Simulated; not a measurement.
# Cu3Pd: densities and their differences, part 2 of 2

Aim: see in Cu3Pd how the density differs from that of free atoms, which states sit where, where a hole goes, how the functional moves the density, where an added electron goes and how the density follows a moved atom. The geometry is as listed and is not relaxed.

DFT PBE, scalar-relativistic, plane waves, PAW. Earlier steps stand in the parts before.

## (7) Adding 0.5 electron a cell

A uniform background keeps the cell neutral, and the atoms stay fixed.

Contents of input.yaml:

```yaml
crystal:
  lattice:
    - [3.697, 0.0, 0.0]
    - [0.0, 3.697, 0.0]
    - [0.0, 0.0, 3.659]
  atoms:
    - { symbol: Cu, position: [0.0, 0.5, 0.5] }
    - { symbol: Cu, position: [0.5, 0.0, 0.5] }
    - { symbol: Cu, position: [0.5, 0.5, 0.0] }
    - { symbol: Pd, position: [0.0, 0.0, 0.0] }
total_charge: -0.5
basis:
  ecutwfc: 420
  fft_grid_basis: typed
kpoints:
  mp_grid: { grid: [10, 10, 10] }
hamiltonian:
  xc: pbe
scf:
  occupations: { method: gaussian, width: 0.05 }
output:
  forces: true
  stress: true
  eigenvalues: true
  bader: true
  write_density: true
  volumetric_format: npy
```

Started as:

```
$ dft run input.yaml --threads 1 --pin off --max-ram 2560MiB --backend cpu --events-out ev --progress --plain --runs-dir out
```

Output, shortened:

```text
Warning: RAYON_NUM_THREADS=1 ignored (pool sized by the plan → 1); use --threads N
[...]
Pseudopotentials: kind: paw
Pseudopotential: Cu, paw, valence charge 19, recommended cutoff 420 eV (normal), Cu.paw
Pseudopotential: Pd, paw, valence charge 18, recommended cutoff 420 eV (normal), Pd.paw
Functional definition: PBE
[...]
Crystal: 4 atoms, lattice volume = 50.011 Å³
Basis set: ecut = 420 eV, 981 PW (Γ), exchange–correlation on 50×50×50 points (8 copies of the dense FFT grid, shifted against one another)
Bands: 46, of which v1, the nominal top of the filled ones, is band 38 counted from 1 (37 counted from 0)
Symmetry: 16 space group operations
Space group: P4/mmm (ITA 123), of the structure as read, at distance tolerance 3.7e-5 Å
k-points: 126 of 1000
[...]
SCF iter   1: F=—  HF=-26840.701426 eV  |F-HF|=—  |Δ(HF+E_count)|=         —  Δρ=1.26e-1  dr2=4.82e0  ethr=1.77e-3  ⟨swp⟩=6.1  Hψ=21571  notcnv=0  defer=9
[...]
SCF converged after 10 iterations
Free energy (F): -26839.854202 eV
[...]
E sigma→0 (E₀):  -26839.853380 eV
Entropy (-TS):   -0.001644 eV (-0.411 meV/atom)
Fermi energy:    17.985661 eV
[...]
--- Forces (eV/Å), atoms counted from 1 ---
  atom   1  Cu     0.00000000     0.00000000     0.00000000
  atom   2  Cu     0.00000000    -0.00000000     0.00000000
  atom   3  Cu    -0.00000000     0.00000000     0.00000000
  atom   4  Pd     0.00000000    -0.00000000     0.00000000
[...]
--- Stress (GPa, compression-positive) ---
        4.542515       0.000000       0.000000
        0.000000       4.542515       0.000000
        0.000000       0.000000       5.199226
  P = ⅓ Tr σ = 4.7614 GPa (47.614 kbar)
--- Band table (eV; the first three rows and the last of 126) ---
[...]
--- Bader charges: 4 sites ---
  site symbol  charge [e]  shift [e]
     0     Cu      0.0051     0.0018
     1     Cu      0.0051     0.0018
     2     Cu      0.0042     0.0016
     3     Pd     -0.5144     0.0053
  estimated error of the sums over rays = 4.9e-4 e
```

Run time: 51 s. Hardware: 1 thread of AMD EPYC 7R43 (Zen 3), shared host; peak memory 0.53 GiB.

Change of density for each electron added.

Density after less before, for each carrier, in a lattice plane of the grid's cell (edges 3.70 and 3.66 Å, at 0.000 of the third edge), which holds Cu and Pd.

Ten even steps from ' ' (10.46 × 10⁻³ per Å³) to '@' (181.64 × 10⁻³ per Å³):
```
::::::::....                          ....::::::
--::..                                      ..::
--::..                                      ..::
....                                          ..
                                                
                                                
                                                
                      ..::..                    
                    ::==**==::                  
                  ..--##@@##--..                
                    ::==**==::                  
                      ..::..                    
                                                
                                                
                                                
....                                          ..
--::..                                      ..::
--::..                                      ..::
::::::::....                          ....::::::
::::----::..                          ..::----::
```
Columns run along the first of these edges and rows up along the second, over one cell in 24 and 20 even steps from the bottom left corner. Atoms in the plane (fractional): Cu at (0.50, 0.50), Pd at (0.00, 0.00).

Where does the doped charge go?

In space (atomic cells sized by Bader volumes, not orbital character) the change of density that the added electron brings, screening included, divides as Cu about 70 % and Pd about 30 %; this need not match the band edge's orbital character. Outside the cores it is densest at the edge of the Pd core regions. There is almost no counter-flow of charge.

## (8) Moving Cu1 by 0.05 Å

The shift is (0.000, 0.000, 0.050) Å; all periodic copies of the atom move with it.

Contents of input.yaml:

```yaml
crystal:
  lattice:
    - [3.697, 0.0, 0.0]
    - [0.0, 3.697, 0.0]
    - [0.0, 0.0, 3.659]
  atoms:
    - { symbol: Cu, position: [0.0, 0.5, 0.5136649358] }
    - { symbol: Cu, position: [0.5, 0.0, 0.5] }
    - { symbol: Cu, position: [0.5, 0.5, 0.0] }
    - { symbol: Pd, position: [0.0, 0.0, 0.0] }
basis:
  ecutwfc: 420
  fft_grid_basis: typed
kpoints:
  mp_grid: { grid: [10, 10, 10] }
hamiltonian:
  xc: pbe
scf:
  occupations: { method: gaussian, width: 0.05 }
output:
  forces: true
  stress: true
  eigenvalues: true
  bader: true
  write_density: true
  volumetric_format: npy
```

Started as:

```
$ dft run input.yaml --threads 1 --pin off --max-ram 2560MiB --backend cpu --events-out ev --progress --plain --runs-dir out
```

Output, shortened:

```text
Warning: RAYON_NUM_THREADS=1 ignored (pool sized by the plan → 1); use --threads N
[...]
[... 4 set-up lines as earlier in the session ...]
[...]
Crystal: 4 atoms, lattice volume = 50.011 Å³
Basis set: ecut = 420 eV, 981 PW (Γ), exchange–correlation on 50×50×50 points (8 copies of the dense FFT grid, shifted against one another)
Bands: 45, of which v1, the nominal top of the filled ones, is band 38 counted from 1 (37 counted from 0)
Symmetry: 4 space group operations
Space group: Pmm2 (ITA 25), of the structure as read, at distance tolerance 3.7e-5 Å
k-points: 216 of 1000 (time reversal used)
[...]
SCF converged after 7 iterations
Free energy (F): -26848.741065 eV
[...]
E sigma→0 (E₀):  -26848.740087 eV
Entropy (-TS):   -0.001957 eV (-0.489 meV/atom)
Fermi energy:    17.583624 eV
[...]
--- Forces (eV/Å), atoms counted from 1 ---
  atom   1  Cu     0.00000000     0.00000000    -0.40049675
  atom   2  Cu     0.00000000     0.00000000    -0.00888944
  atom   3  Cu     0.00000000     0.00000000     0.13443399
  atom   4  Pd     0.00000000     0.00000000     0.27495011
[...]
--- Stress (GPa, compression-positive) ---
        4.406568       0.000000       0.000000
        0.000000       4.477281       0.000000
        0.000000       0.000000       5.090775
  P = ⅓ Tr σ = 4.6582 GPa (46.582 kbar)
--- Band table (eV; the first three rows and the last of 216) ---
[...]
--- Bader charges: 4 sites ---
  site symbol  charge [e]  shift [e]
     0     Cu      0.1240     0.0018
     1     Cu      0.1242     0.0018
     2     Cu      0.1233     0.0016
     3     Pd     -0.3714     0.0052
  estimated error of the sums over rays = 5.6e-4 e
```

It took 88 s on 1 thread of AMD EPYC 7R43 (Zen 3), shared host; peak memory 0.62 GiB.

## (9) What came out

This closing draws on all 2 parts.

| quantity | value |
| --- | --- |
| gap on the mesh | none (metal) |
| pressure | 4.5 GPa |
| Bader charges | Cu +0.12, Pd -0.37 e |
| the states at the Fermi level | Cu 4s (45 %), Cu 3d (40 %) and Pd 4d (15 %) |
| with LDA | gap none (metal), -10.2 GPa, 51 s against 53 s |
| stiffness against the shift of Cu1 | 8.0 eV/Å² |

**Reading.** Cu–Cu (2.60 Å): Δρ is +0.04 e/Å³ at the midpoint. Cu–Pd (2.60 Å): Δρ is +0.05 e/Å³ at the midpoint. In space (atomic cells sized by Bader volumes, not orbital character) the change of density that the hole brings, screening included, divides as Cu about 70 % and Pd about 30 %; this need not match the band edge's orbital character. LDA has more density at the edge of the Cu core regions (up to 0.006 e/Å³) and less 1.8 Å from a Cu nucleus (by 0.004 e/Å³). In space (atomic cells sized by Bader volumes, not orbital character) the change of density that the added electron brings, screening included, divides as Cu about 70 % and Pd about 30 %; this need not match the band edge's orbital character.
